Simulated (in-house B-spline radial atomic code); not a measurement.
**Am⁷³⁺: excited configurations**

Aim: the energies of several excited configurations of Am⁷³⁺ above a reference configuration, each from its own self-consistent run.

The numbers are computed with in-house B-spline radial atomic code version 1 (Dirac-Hartree-Fock, average of configuration, Fermi nucleus, basis-set limit), except any that are marked as measured or tabulated.

## Step 1: Starting point

* element: americium (Z = 95)
* charge: +73
* electrons: 22
* configuration: [Ar] 3d4
* Hamiltonian: Dirac-Coulomb
* nucleus: Fermi, rms radius 5.905 fm

Outer shells as boxes (Hund's rule):

[Ar] 3d4
```
[Ar] core
3d [↑ ][↑ ][↑ ][↑ ][  ]
```

The boxes draw the filling by Hund's rule, which heavy ions in jj coupling don't follow; these runs average over all states of the configuration.

Input settings:

```ini
Z = 95
electrons = 22.0
configuration = [Ar] 3d4
hamiltonian = dirac
method = hf
spin_polarised = False
nucleus = fermi
rms_radius = 5.9048
mass_number = 243
atomic_mass = 243.061379889
speed_of_light = 137.035999084
```

From the earlier run of the reference: total energy -24463.135197 hartree. Levels, eight at most:

```
orbital  occupation  energy (eV)  <r> (bohr)
  2s1/2           2     -29718.1     0.05346
  2p1/2           2     -28906.9     0.04311
  2p3/2           4     -24354.0     0.05351
  3s1/2           2     -11335.2      0.1345
  3p1/2           2     -10993.5      0.1256
  3p3/2           4     -9818.58      0.1419
  3d3/2         1.6     -9393.38      0.1211
  3d5/2         2.4     -9151.45      0.1259
```

## Step 2: Run with [Ne] 3s2 3p5 3d4 5s1

Input settings:

```ini
Z = 95
electrons = 22.0
configuration = [Ne] 3s2 3p5 3d4 5s1
hamiltonian = dirac
method = hf
spin_polarised = False
nucleus = fermi
rms_radius = 5.9048
mass_number = 243
atomic_mass = 243.061379889
speed_of_light = 137.035999084
```

## Step 3: [Ne] 3s2 3p5 3d4 6d1

The settings differ from step 2 so:

```diff
@@ -2,3 +2,3 @@
 electrons = 22.0
-configuration = [Ne] 3s2 3p5 3d4 5s1
+configuration = [Ne] 3s2 3p5 3d4 6d1
 hamiltonian = dirac
```

## Step 4: Configuration [Ne] 3s2 3p5 3d4 5g1

The settings differ from step 3 so:

```diff
@@ -2,3 +2,3 @@
 electrons = 22.0
-configuration = [Ne] 3s2 3p5 3d4 6d1
+configuration = [Ne] 3s2 3p5 3d4 5g1
 hamiltonian = dirac
```

## Step 5: Configuration [Ar] 3d3 6g1

The settings differ from step 4 so:

```diff
@@ -2,3 +2,3 @@
 electrons = 22.0
-configuration = [Ne] 3s2 3p5 3d4 5g1
+configuration = [Ar] 3d3 6g1
 hamiltonian = dirac
```

## Step 6: Configuration [Ne] 3s2 3p5 3d4 6f1

The settings differ from step 5 so:

```diff
@@ -2,3 +2,3 @@
 electrons = 22.0
-configuration = [Ar] 3d3 6g1
+configuration = [Ne] 3s2 3p5 3d4 6f1
 hamiltonian = dirac
```

Before running: How far above the reference does each configuration lie (order and size, in eV)?

As calculated:

| net move | configuration | energy above the reference (eV) | with Breit, QED, recoil (eV) | largest <r> (bohr) |
| --- | --- | --- | --- | --- |
| 3p → 5s | [Ne] 3s2 3p5 3d4 5s1 | 6642.54 | 6627.75 | 0.423 |
| 3d → 6g | [Ar] 3d3 6g1 | 7160.24 | 7151.78 | 0.588 |
| 3p → 5g | [Ne] 3s2 3p5 3d4 5g1 | 7208.19 | 7188.40 | 0.368 |
| 3p → 6d | [Ne] 3s2 3p5 3d4 6d1 | 8030.84 | 8011.84 | 0.656 |
| 3p → 6f | [Ne] 3s2 3p5 3d4 6f1 | 8090.84 | 8071.20 | 0.632 |

Quantum defects of the promoted electron, δ = n − ζ/√(−2ε) with ζ = 74 and ε its orbital energy in hartree:

| promotion | δ |
| --- | --- |
| 3p → 5s | 0.429 |
| 3d → 6g | 0.023 |
| 3p → 5g | 0.017 |
| 3p → 6d | 0.150 |
| 3p → 6f | 0.068 |

What this shows: At the bottom stands 3p → 5s (6642.54 eV), at the top 3p → 6f (8090.84 eV). Of those tabulated, the defect is largest for 5s (0.43) and least for 5g (0.02). Two partly filled shells share a symmetry and can mix in the average, which may lower the energy, for: 3p → 6d. These are averages over configurations, without correlation, not spectroscopic levels.

Time and hardware: 6 timed runs behind this needed 0.29 to 0.39 s of wall time each (median 0.35 s), on one thread (processor not recorded).
